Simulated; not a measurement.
# BaF2: a point defect seen from the nuclei (Te on an F site), part 3 of 3

Wanted: the field gradients around Te on an F site in BaF2, cell charge 0, before and after the neighbours move. The cell is a supercell built from a computed entry of the Materials Project. Planned: a single point, then a relaxation, then a check of lower_state_search with dispersion.

DFT, PBE, plane-wave PAW, default files, scalar-relativistic, as far as a step names no other. The steps go on from the part before.

## (4) Settings changed: scf.lower_state_search = standard, hamiltonian.dispersion = d4

input.yaml

```yaml
crystal:
  lattice:
    - [0.0, 6.225730817, 6.225730817]
    - [6.225730817, 0.0, 6.225730817]
    - [6.225730817, 6.225730817, 0.0]
  atoms:
    - { symbol: Ba, position: [0.0, 0.0, 0.0] }
    - { symbol: Ba, position: [0.0, 0.0, 0.5] }
    - { symbol: Ba, position: [0.0, 0.5, 0.0] }
    - { symbol: Ba, position: [0.0, 0.5, 0.5] }
    - { symbol: Ba, position: [0.5, 0.0, 0.0] }
    - { symbol: Ba, position: [0.5, 0.0, 0.5] }
    - { symbol: Ba, position: [0.5, 0.5, 0.0] }
    - { symbol: Ba, position: [0.5, 0.5, 0.5] }
    - { symbol: Te, position: [0.125, 0.125, 0.125], spin: 1.0 }
    - { symbol: F, position: [0.125, 0.125, 0.625] }
    - { symbol: F, position: [0.125, 0.625, 0.125] }
    - { symbol: F, position: [0.125, 0.625, 0.625] }
    - { symbol: F, position: [0.625, 0.125, 0.125] }
    - { symbol: F, position: [0.625, 0.125, 0.625] }
    - { symbol: F, position: [0.625, 0.625, 0.125] }
    - { symbol: F, position: [0.625, 0.625, 0.625] }
    - { symbol: F, position: [0.375, 0.375, 0.375] }
    - { symbol: F, position: [0.375, 0.375, 0.875] }
    - { symbol: F, position: [0.375, 0.875, 0.375] }
    - { symbol: F, position: [0.375, 0.875, 0.875] }
    - { symbol: F, position: [0.875, 0.375, 0.375] }
    - { symbol: F, position: [0.875, 0.375, 0.875] }
    - { symbol: F, position: [0.875, 0.875, 0.375] }
    - { symbol: F, position: [0.875, 0.875, 0.875] }
magnetization:
  spin_polarized: true
kpoints:
  mp_grid: { grid: [3, 3, 3] }
scf:
  occupations: { method: fermi_dirac, width: 0.01 }
  lower_state_search: standard
hamiltonian:
  xc: pbe
  pseudopotentials: { kind: paw }
  dispersion: d4
output:
  forces: true
  stress: true
  populations: true
  efg: { quadrupole_moments_barn: { Ba: 0.236 }, contact_densities: true }
```

Command:

```bash
$ dft run input.yaml --threads 1 --pin off --max-ram 3072MiB --backend cpu --events-out ev --progress --plain --runs-dir out
```

Output:

```text
Warning: RAYON_NUM_THREADS=1 ignored (pool sized by the plan → 1); use --threads N
Te, Ba: output.efg is read without spin–orbit coupling, which moves field gradients at and beside such atoms by some per cent and up to a factor of two; PAW files take it under magnetization.noncollinear and magnetization.spin_orbit
Engine: dft, aarch64-unknown-linux-gnu
Pseudopotentials: kind: paw
Pseudopotential: Ba, paw, valence charge 10, recommended cutoff 420 eV (normal), Ba.paw
Pseudopotential: Te, paw, valence charge 16, recommended cutoff 420 eV (normal), Te.paw
Pseudopotential: F, paw, valence charge 7, recommended cutoff 420 eV (normal), F.paw
Functional definition: PBE
  parameter kappa = 0.804
  parameter beta = 0.06672455060314922
  exchange = pbe_x(kappa = kappa, mu = beta*pi^2/3)
  correlation = pbe_c(beta = beta)
Crystal: 24 atoms, lattice volume = 482.615 Å³
Basis set: ecut = 420 eV, 9409 PW (Γ), exchange–correlation on 120×120×120 points (8 copies of the dense FFT grid, shifted against one another)
Bands: 125, of which v1, the nominal top of the filled ones, is band 101 counted from 1 (100 counted from 0)
Symmetry: 24 space group operations
Space group: F-43m (ITA 216), of the structure as read, at distance tolerance 7.8e-5 Å
Magnetic group: BNS 216.74 (UNI 1576), of the structure as read, at distance tolerance 7.8e-5 Å
k-points: 4 of 27 (time reversal used)
Non-local potential: Ba, projectors of the file, l = 0: 3, l = 1: 2, l = 2: 2, l = 3: 2
Non-local potential: Te, projectors of the file, l = 0: 2, l = 1: 2, l = 2: 2, l = 3: 2
Non-local potential: F, projectors of the file, l = 0: 2, l = 1: 2, l = 2: 1
PAW form: soft (Blöchl's): semilocal exchange-correlation on the pseudo side does not see the compensation charge
PAW one-centre angular grid: Ba, 194 points (default); XC on 64 Gauss nodes
PAW one-centre angular grid: Te, 590 points (default); XC on 64 Gauss nodes
PAW one-centre angular grid: F, 110 points (default); XC on 64 Gauss nodes
Initial density: superposition of atomic densities (chi_scale 0.1, normalization cell, long waves kept (reshape's long-wave potential 0.32 eV rms))
Starting moments: Σ|m| = 1 μB on 1 of 24 sites
Initial wavefunctions: pseudopotential atomic-orbital guess
Functional: x = pbe(κ = 0.804, μ = 0.2195149727645171), c = pbe(β = 0.06672455060314922)
SCF iter   1: F=—  HF=-66789.419273 eV  |F-HF|=—  |Δ(HF+E_count)|=         —  Δρ=9.50e-2 (↑9.25e-2 ↓9.50e-2)  dr2=1.98e2  dr2_m=6.81e-1  M=0.014 μB ∫|m|=0.091 μB  β_m=0.30  ethr=3.10e-3  ⟨swp⟩=11.5  Hψ=6164  notcnv=0  defer=43
preconditioner: auto → Kerker (q_TF=auto, 2.358 Å⁻¹)  [metal: Δε(μ)=0.013 eV  Ē_g=12.204 eV  σ=0.010 eV  W_gap=0.30  n_scr=112 (ndim 8)  ℏωp=22.4 eV  f_vac=0.000  D(μ)=40.39/eV (n_scr^D=530)]
spin=Collinear: Kerker preconditioning applied to the charge; magnetization (m = ρ↑ − ρ↓) channel mixes plain (no charge-response kernel on spin).
SCF iter   2: F=—  HF=-66757.911139 eV  |F-HF|=—  |Δ(HF+E_count)|=    3.15e1  Δρ=3.16e-2 (↑2.73e-2 ↓3.16e-2)  dr2=4.75e1  dr2_m=3.31e-1  M=0.013 μB ∫|m|=0.048 μB  β_m=0.30  ethr=3.10e-3  ⟨swp⟩=5.0  Hψ=2620  notcnv=0  defer=150
SCF iter   3: F=—  HF=-66751.175156 eV  |F-HF|=—  |Δ(HF+E_count)|=    6.74e0  Δρ=2.48e-2 (↑2.10e-2 ↓2.48e-2)  dr2=3.06e1  dr2_m=1.69e-1  M=0.093 μB ∫|m|=0.119 μB  β_m=0.30  ethr=3.10e-3  ⟨swp⟩=3.9  Hψ=2036  notcnv=0  defer=149
SCF iter   4: F=—  HF=-66748.341519 eV  |F-HF|=—  |Δ(HF+E_count)|=    2.83e0  Δρ=1.74e-2 (↑1.70e-2 ↓1.74e-2)  dr2=1.24e1  dr2_m=1.27e-1  M=0.912 μB ∫|m|=0.914 μB  β_m=0.30  ethr=3.10e-3  ⟨swp⟩=3.4  Hψ=1950  notcnv=0  defer=146
SCF iter   5: F=—  HF=-66744.956711 eV  |F-HF|=—  |Δ(HF+E_count)|=    3.38e0  Δρ=1.14e-2 (↑1.14e-2 ↓1.13e-2)  dr2=2.65e0  dr2_m=5.16e-2  M=0.999 μB ∫|m|=1.003 μB  β_m=1.00  ethr=3.10e-3  ⟨swp⟩=6.1  Hψ=2010  notcnv=0  defer=138
SCF iter   6: F=—  HF=-66744.697733 eV  |F-HF|=—  |Δ(HF+E_count)|=   2.59e-1  Δρ=7.60e-3 (↑7.60e-3 ↓7.49e-3)  dr2=1.37e0  dr2_m=6.47e-4  M=1.000 μB ∫|m|=1.010 μB  β_m=1.00  ethr=1.32e-3  ⟨swp⟩=5.1  Hψ=2008  notcnv=0  defer=134
SCF iter   7: F=—  HF=-66744.717811 eV  |F-HF|=—  |Δ(HF+E_count)|=   2.01e-2  Δρ=4.47e-3 (↑4.47e-3 ↓4.45e-3)  dr2=3.97e-1  dr2_m=7.24e-5  M=1.000 μB ∫|m|=1.010 μB  β_m=0.30  ethr=6.82e-4  ⟨swp⟩=3.4  Hψ=2103  notcnv=0  defer=134
Mixer restart at iter 7: flushing history
spin-set hold released at iteration 7 (site moments contracting): the magnetisation degrees of freedom join the quasi-Newton model from the next iteration; the mixer history was flushed
SCF iter   8: F=—  HF=-66744.713210 eV  |F-HF|=—  |Δ(HF+E_count)|=   4.60e-3  Δρ=2.81e-3 (↑2.81e-3 ↓2.75e-3)  dr2=2.67e-1  dr2_m=4.08e-5  M=1.000 μB ∫|m|=1.010 μB  β_m=0.60  ethr=1.97e-4  ⟨swp⟩=2.4  Hψ=1073  notcnv=0  defer=134
SCF iter   9: F=—  HF=-66744.748914 eV  |F-HF|=—  |Δ(HF+E_count)|=   3.57e-2  Δρ=1.35e-3 (↑1.33e-3 ↓1.35e-3)  dr2=1.13e-1  dr2_m=6.63e-6  M=1.000 μB ∫|m|=1.010 μB  β_m=0.78  ethr=1.33e-4  ⟨swp⟩=3.9  Hψ=1000  notcnv=0  defer=134
preconditioner: auto → Resta (q_TF=auto, 2.358 Å⁻¹)  ε∞=3.3  [insulator: Δε(μ)=0.025 eV  Ē_g=14.836 eV  σ=0.010 eV  W_gap=0.51  n_scr=112 (ndim 8)  ℏωp=22.4 eV  f_vac=0.108  D(μ)=33.60/eV (n_scr^D=338)  ε∞_Penn≈3.3]
spin=Collinear: Resta preconditioning applied to the charge; magnetization (m = ρ↑ − ρ↓) channel mixes plain (no charge-response kernel on spin).
SCF iter  10: F=—  HF=-66744.780020 eV  |F-HF|=—  |Δ(HF+E_count)|=   3.11e-2  Δρ=7.01e-4 (↑5.98e-4 ↓7.01e-4)  dr2=1.06e-2  dr2_m=2.63e-5  M=1.000 μB ∫|m|=1.011 μB  β_m=0.86  ethr=5.65e-5  ⟨swp⟩=5.1  Hψ=1787  notcnv=0  defer=134
SCF iter  11: F=—  HF=-66744.784876 eV  |F-HF|=—  |Δ(HF+E_count)|=   4.86e-3  Δρ=7.89e-4 (↑7.52e-4 ↓7.89e-4)  dr2=7.00e-3  dr2_m=8.08e-6  M=1.000 μB ∫|m|=1.010 μB  β_m=0.70  ethr=5.30e-6  ⟨swp⟩=5.1  Hψ=2044  notcnv=0  defer=131
SCF iter  12: F=—  HF=-66744.783753 eV  |F-HF|=—  |Δ(HF+E_count)|=   1.12e-3  Δρ=1.11e-4 (↑1.00e-4 ↓1.11e-4)  dr2=3.11e-4  dr2_m=1.46e-6  M=1.000 μB ∫|m|=1.010 μB  β_m=0.81  ethr=3.48e-6  ⟨swp⟩=3.0  Hψ=1657  notcnv=0  defer=131
SCF iter  13: F=—  HF=-66744.784015 eV  |F-HF|=—  |Δ(HF+E_count)|=   2.62e-4  Δρ=5.96e-5 (↑5.19e-5 ↓5.96e-5)  dr2=4.89e-5  dr2_m=1.11e-7  M=1.000 μB ∫|m|=1.010 μB  β_m=0.79  ethr=1.55e-7  ⟨swp⟩=2.9  Hψ=1601  notcnv=0  defer=131
SCF iter  14: F=—  HF=-66744.783372 eV  |F-HF|=—  |Δ(HF+E_count)|=   6.43e-4  Δρ=3.69e-5 (↑3.58e-5 ↓3.69e-5)  dr2=1.78e-5  dr2_m=6.30e-9  M=1.000 μB ∫|m|=1.010 μB  β_m=0.70  ethr=2.43e-8  ⟨swp⟩=2.0  Hψ=1652  notcnv=0  defer=131
SCF iter  15: F=—  HF=-66744.783375 eV  |F-HF|=—  |Δ(HF+E_count)|=   3.28e-6  Δρ=6.21e-6 (↑6.03e-6 ↓6.21e-6)  dr2=9.58e-7  dr2_m=1.36e-9  M=1.000 μB ∫|m|=1.010 μB  β_m=0.85  ethr=8.83e-9  ⟨swp⟩=2.0  Hψ=1556  notcnv=0  defer=131
SCF iter  16: F=—  HF=-66744.783377 eV  |F-HF|=—  |Δ(HF+E_count)|=   1.54e-6  Δρ=2.78e-6 (↑2.74e-6 ↓2.78e-6)  dr2=1.31e-7  dr2_m=1.49e-10  M=1.000 μB ∫|m|=1.010 μB  β_m=0.81  ethr=4.76e-10  ⟨swp⟩=2.0  Hψ=1697  notcnv=0  defer=131
SCF iter  17: F=-66744.783377 eV  HF=-66744.783377 eV  |F-HF|=1.82e-8  |Δ(HF+E_count)|=   9.64e-8  Δρ=1.82e-6 (↑1.81e-6 ↓1.82e-6)  dr2=4.34e-8  dr2_m=3.00e-11  M=1.000 μB ∫|m|=1.010 μB  ethr=4.98e-11  ⟨swp⟩=17.4  Hψ=7515  notcnv=0
SCF 1 converged in 17 iterations: F = -66744.783377 eV  dr2 = 4.34e-8
SCF converged after 17 iterations
Magnetization: 1.0000 μB (101.0000 up, 100.0000 down)
Absolute magnetization: 1.0110 μB (∫|ρ↑−ρ↓|, with the PAW one-centre terms)
Spin contamination: 0.0007 ħ² per cell (⟨S²⟩ above its minimum at these occupations)
Per-site moments (μB) at R_I (Å): [(0.027800203409913855, 1.1120259654581648), (0.027800203409913724, 1.1120259654581643), (0.027800203409913706, 1.1120259654581643), (0.000304174808079869, 1.1120259654581643), (0.02780020340991381, 1.1120259654581643), (0.0003041748080798941, 1.1120259654581643), (0.0003041748080798824, 1.1120259654581643), (0.0003041748080798639, 1.1120259654581648), (0.36255201348483335, 1.112025965458165), (0.001107914833409946, 1.1120259654581648), (0.0011079148334100536, 1.112025965458165), (0.0011079148334100291, 1.1120259654581648), (0.001107914833409704, 1.112025965458165), (0.0011079148334097707, 1.1120259654581648), (0.0011079148334099968, 1.1120259654581648), (0.0003493203041336321, 1.1120259654581648), (0.00011806332189098232, 1.1120259654581648), (0.013101835766741208, 1.1120259654581643), (0.013101835766740866, 1.1120259654581643), (0.013101835766740877, 1.1120259654581643), (0.013101835766741147, 1.1120259654581643), (0.013101835766741147, 1.1120259654581643), (0.01310183576674095, 1.1120259654581643), (0.040672353217795755, 1.1120259654581648)]
Free energy (F): -66744.783377 eV
Harris-Foulkes:  -66744.783377 eV  (|F-HF|=1.82e-8)
Internal energy: -66744.773092 eV  (E = F + TS)
E sigma→0 (E₀):  -66744.778234 eV
Entropy (-TS):   -0.010285 eV (-0.429 meV/atom)
Fermi energy:    6.122722 eV
--- Per-component energies (eV) ---
[... 15 lines left out ...]
--- Forces (eV/Å), atoms counted from 1 ---
  atom   1  Ba    -3.04580714    -3.04580714    -3.04580714
  atom   2  Ba     3.04580714     3.04580714    -3.04580714
  atom   3  Ba     3.04580714    -3.04580714     3.04580714
  atom   4  Ba    -0.04171381     0.04171381     0.04171381
  atom   5  Ba    -3.04580714     3.04580714     3.04580714
  atom   6  Ba     0.04171381    -0.04171381     0.04171381
[... 18 lines left out ...]
  max |Σ_I F_I| component: 1.11e-15 eV/Å
--- Stress (GPa, compression-positive) ---
        6.097615       0.000000       0.000000
        0.000000       6.097615      -0.000000
        0.000000      -0.000000       6.097615
  P = ⅓ Tr σ = 6.0976 GPa (60.976 kbar)
--- PAW observables at the nuclei: V_zz in 10²¹ V/m², potentials from the cell's mean, atoms counted from 1 ---
  atom   1  Ba V_zz =    +0.623887   η = 0.0000   by run symmetry: allowed   C_q = +3.5602 MHz
            electrostatic potential = -9623.206577 V   contact ρ = 2065463.630454 e/Å³   contact ρ_s (e/Å³): all electrons +1.204101, valence +1.128044
  atom   2  Ba V_zz =    +0.623887   η = 0.0000   by run symmetry: allowed   C_q = +3.5602 MHz
            electrostatic potential = -9623.206577 V   contact ρ = 2065463.630454 e/Å³   contact ρ_s (e/Å³): all electrons +1.204101, valence +1.128044
  atom   3  Ba V_zz =    +0.623887   η = 0.0000   by run symmetry: allowed   C_q = +3.5602 MHz
            electrostatic potential = -9623.206577 V   contact ρ = 2065463.630454 e/Å³   contact ρ_s (e/Å³): all electrons +1.204101, valence +1.128044
  atom   4  Ba V_zz =    +0.005724   η = 0.0000   by run symmetry: allowed   C_q = +0.0327 MHz
            electrostatic potential = -9622.963609 V   contact ρ = 2065454.613457 e/Å³   contact ρ_s (e/Å³): all electrons +0.012333, valence +0.011326
  atom   5  Ba V_zz =    +0.623887   η = 0.0000   by run symmetry: allowed   C_q = +3.5602 MHz
            electrostatic potential = -9623.206577 V   contact ρ = 2065463.630454 e/Å³   contact ρ_s (e/Å³): all electrons +1.204101, valence +1.128044
  atom   6  Ba V_zz =    +0.005724   η = 0.0000   by run symmetry: allowed   C_q = +0.0327 MHz
            electrostatic potential = -9622.963609 V   contact ρ = 2065454.613457 e/Å³   contact ρ_s (e/Å³): all electrons +0.012333, valence +0.011326
  atom   7  Ba V_zz =    +0.005724   η = 0.0000   by run symmetry: allowed   C_q = +0.0327 MHz
            electrostatic potential = -9622.963609 V   contact ρ = 2065454.613457 e/Å³   contact ρ_s (e/Å³): all electrons +0.012333, valence +0.011326
  atom   8  Ba V_zz =    +0.005724   η = 0.0000   by run symmetry: allowed   C_q = +0.0327 MHz
            electrostatic potential = -9622.963609 V   contact ρ = 2065454.613457 e/Å³   contact ρ_s (e/Å³): all electrons +0.012333, valence +0.011326
  atom   9  Te V_zz =    +0.000000   η = 0.0000   by run symmetry: forbidden
            electrostatic potential = -8646.995601 V   contact ρ = 1468751.976893 e/Å³   contact ρ_s (e/Å³): all electrons -1.049358, valence -1.398031
  atom  10  F  V_zz =    -0.097648   η = 0.6849   by run symmetry: allowed
            electrostatic potential = -740.327693 V   contact ρ = 3127.264619 e/Å³   contact ρ_s (e/Å³): all electrons +0.001658, valence +0.003458
  atom  11  F  V_zz =    -0.097648   η = 0.6849   by run symmetry: allowed
            electrostatic potential = -740.327693 V   contact ρ = 3127.264619 e/Å³   contact ρ_s (e/Å³): all electrons +0.001658, valence +0.003458
  atom  12  F  V_zz =    -0.097648   η = 0.6849   by run symmetry: allowed
            electrostatic potential = -740.327693 V   contact ρ = 3127.264619 e/Å³   contact ρ_s (e/Å³): all electrons +0.001658, valence +0.003458
  atom  13  F  V_zz =    -0.097648   η = 0.6849   by run symmetry: allowed
            electrostatic potential = -740.327693 V   contact ρ = 3127.264619 e/Å³   contact ρ_s (e/Å³): all electrons +0.001658, valence +0.003458
  atom  14  F  V_zz =    -0.097648   η = 0.6849   by run symmetry: allowed
            electrostatic potential = -740.327693 V   contact ρ = 3127.264619 e/Å³   contact ρ_s (e/Å³): all electrons +0.001658, valence +0.003458
  atom  15  F  V_zz =    -0.097648   η = 0.6849   by run symmetry: allowed
            electrostatic potential = -740.327693 V   contact ρ = 3127.264619 e/Å³   contact ρ_s (e/Å³): all electrons +0.001658, valence +0.003458
  atom  16  F  V_zz =    +0.000000   η = 0.0000   by run symmetry: forbidden
            electrostatic potential = -740.273935 V   contact ρ = 3127.242910 e/Å³   contact ρ_s (e/Å³): all electrons -0.000214, valence +0.000306
  atom  17  F  V_zz =    +0.000000   η = 0.0000   by run symmetry: forbidden
            electrostatic potential = -740.326573 V   contact ρ = 3127.239785 e/Å³   contact ρ_s (e/Å³): all electrons -0.000150, valence +0.000043
  atom  18  F  V_zz =    +0.630366   η = 0.1074   by run symmetry: allowed
            electrostatic potential = -740.207417 V   contact ρ = 3127.405476 e/Å³   contact ρ_s (e/Å³): all electrons +0.029588, valence +0.051477
  atom  19  F  V_zz =    +0.630366   η = 0.1074   by run symmetry: allowed
            electrostatic potential = -740.207417 V   contact ρ = 3127.405476 e/Å³   contact ρ_s (e/Å³): all electrons +0.029588, valence +0.051477
  atom  20  F  V_zz =    +0.630366   η = 0.1074   by run symmetry: allowed
            electrostatic potential = -740.207417 V   contact ρ = 3127.405476 e/Å³   contact ρ_s (e/Å³): all electrons +0.029588, valence +0.051477
  atom  21  F  V_zz =    +0.630366   η = 0.1074   by run symmetry: allowed
            electrostatic potential = -740.207417 V   contact ρ = 3127.405476 e/Å³   contact ρ_s (e/Å³): all electrons +0.029588, valence +0.051477
  atom  22  F  V_zz =    +0.630366   η = 0.1074   by run symmetry: allowed
            electrostatic potential = -740.207417 V   contact ρ = 3127.405476 e/Å³   contact ρ_s (e/Å³): all electrons +0.029588, valence +0.051477
  atom  23  F  V_zz =    +0.630366   η = 0.1074   by run symmetry: allowed
            electrostatic potential = -740.207417 V   contact ρ = 3127.405476 e/Å³   contact ρ_s (e/Å³): all electrons +0.029588, valence +0.051477
  atom  24  F  V_zz =    +0.000000   η = 0.0000   by run symmetry: forbidden
            electrostatic potential = -740.361023 V   contact ρ = 3127.825662 e/Å³   contact ρ_s (e/Å³): all electrons +0.009712, valence +0.076991
--- Band table (eV; the first three rows and the last of 8) ---
  k-point 0 ↑: bands = ["-29.4274", "-29.4274", "-29.4274", "-29.3879", "-29.3879", "-19.3518", "-19.1444", "-19.1444", "-19.1444", "-19.1323", "-19.0478", "-19.0478", "-19.0478", "-15.5569", "-15.5569", "-15.4890", "-15.4890", "-15.4890", "-15.4890", "-15.3775", "-15.3236", "-15.3236", "-15.2879", "-15.2770", "-15.2770", "-15.2770", "-15.2226", "-15.1650", "-6.9901", "-5.0665", "-5.0665", "-5.0665", "-4.5387", "-4.5387", "-4.5387", "-4.4259", "-4.4259", "-4.4259", "-4.3339", "-4.3339", "-4.3339", "-4.3263", "-4.3263", "-4.3135", "-4.3135", "-4.3135", "-4.1864", "-4.1864", "-4.1864", "-4.1584", "-4.0175", "-4.0175", "-1.2552", "2.1707", "2.1707", "2.1707", "2.2411", "2.2411", "2.2411", "2.5647", "2.5647", "2.6438", "2.6438", "2.6438", "2.6926", "2.6926", "2.6926", "3.0498", "3.0855", "3.0855", "3.0855", "3.2974", "3.2974", "3.2974", "3.3018", "3.3018", "3.3018", "3.3216", "3.3512", "3.3512", "3.3512", "3.4098", "3.4098", "3.4098", "3.4721", "3.4721", "3.4721", "3.4903", "3.4903", "3.5160", "3.5160", "3.5160", "3.5468", "3.5468", "3.5468", "3.5933", "3.5933", "3.5933", "5.7868", "5.7868", "5.7868", "10.5571", "10.9900", "10.9900", "10.9900", "11.7468", "11.7468", "12.6298", "12.6298", "12.6298", "12.6454", "12.6454", "12.6454", "12.6924", "12.7404", "12.7404", "12.7404", "12.7666", "12.7666", "12.9302", "12.9302", "12.9403", "13.0624", "13.0624", "13.0624"]
[... 3 lines left out ...]
--- Löwdin populations: 24 sites ---
  site symbol       q [e]    m [muB]
[... 24 lines left out ...]
  spilling = 0.010028 (of n_electrons = 201.000000)
```

It took 2.4 min on 1 thread of Arm Neoverse V1, shared host; peak memory 1.1 GiB.

At the end: no gap over 0.1 eV on the mesh, largest force 5.275 eV/Å, pressure 6.1 GPa, net moment 1.00 μB.

Against step 2 (V_zz in 10²¹ V/m²):

```tsv
site	atoms	V_zz, PBE	V_zz, new settings	η, PBE	η, new settings	m, PBE (μB)	m, new settings (μB)
Te	9	0.00	0.00	–	–	0.36	0.36
Ba1	1, 2, 3, …	0.62	0.62	0.00	0.00	0.03	0.03
F18	18, 19, 20, …	0.63	0.63	0.11	0.11	0.01	0.01
F10	10, 11, 12, …	-0.098	-0.098	0.68	0.68	0.00	0.00
Ba4	4, 6, 7, …	0.006	0.006	0.00	0.00	0.00	0.00
F17	17	0.00	0.00	–	–	0.00	0.00
F24	24	0.00	0.00	–	–	0.04	0.04
F16	16	0.00	0.00	–	–	0.00	0.00
```

The sizes of the gradients above 0.15 moved by less than 0.1 % at any site. An added dispersion term adds to energy, forces and stress but leaves the density alone.

## (5) Summary of results

What follows sums up all 3 parts.

```
                                                                                                 quantity                                                                                                                                                                       value
                                                                                           state (step 3)                                                                              no gap over 0.1 eV on the mesh, largest force 0.002 eV/Å, pressure 6.2 GPa, net moment 1.00 μB
                                                                         V_zz by site, step 3 (10²¹ V/m²)                                                                                            Te 0.00, Ba1 -3.28, F18 0.61, F10 -0.67, Ba4 -0.24, F17 0.00, F24 0.00, F16 0.00
                                                                              largest C_Q in size, step 3                                                                                                                                                      18.7 MHz, ¹³⁷Ba at Ba1
                                                                     step 3 (ions relaxed) against step 2  over a factor of two in the median, over a factor of two at the site that moves most (small gradients counted from 0.15; Ba1, 0.62 to -3.28), with a change of sign at Ba1
step 4 (scf.lower_state_search = standard, hamiltonian.dispersion = d4) against step 2, before relaxation                                                                                                                                                 less than 0.1 % at any site
```

In words: Site Ba1 (1 F at 2.45 Å, 1 Te at 2.95 Å; also 6 F at 2.59–2.84 Å) carries the largest gradient. The cell carries 1 unpaired electron. The relaxation kept the symmetry F-43m, so a distorted place of lower energy may have been missed. With states at the Fermi level, this mesh doesn't settle the gradients near the defect. Moves of at most 0.25 Å on relaxation changed gradients by over a factor of two in size (gradients over 0.15 counted), so at some sites the starting positions were a poor guide. The defect repeats with the cell of 24 atoms, so it feels its images: sites between two images don't show the values beside a lone defect, and zeros or small values of η there can come from the images' arrangement. The relaxation keeps the site symmetry -43m of the start, so the impurity can't leave its site; a distortion that would localise the carrier isn't explored. The defect cell has no gap above 0.1 eV on its mesh, so the values hang on the smearing and the k-mesh. The cell keeps the host's lattice, where the PBE pressure is 6 GPa. The program warns that gradients near heavy atoms lack spin–orbit coupling.
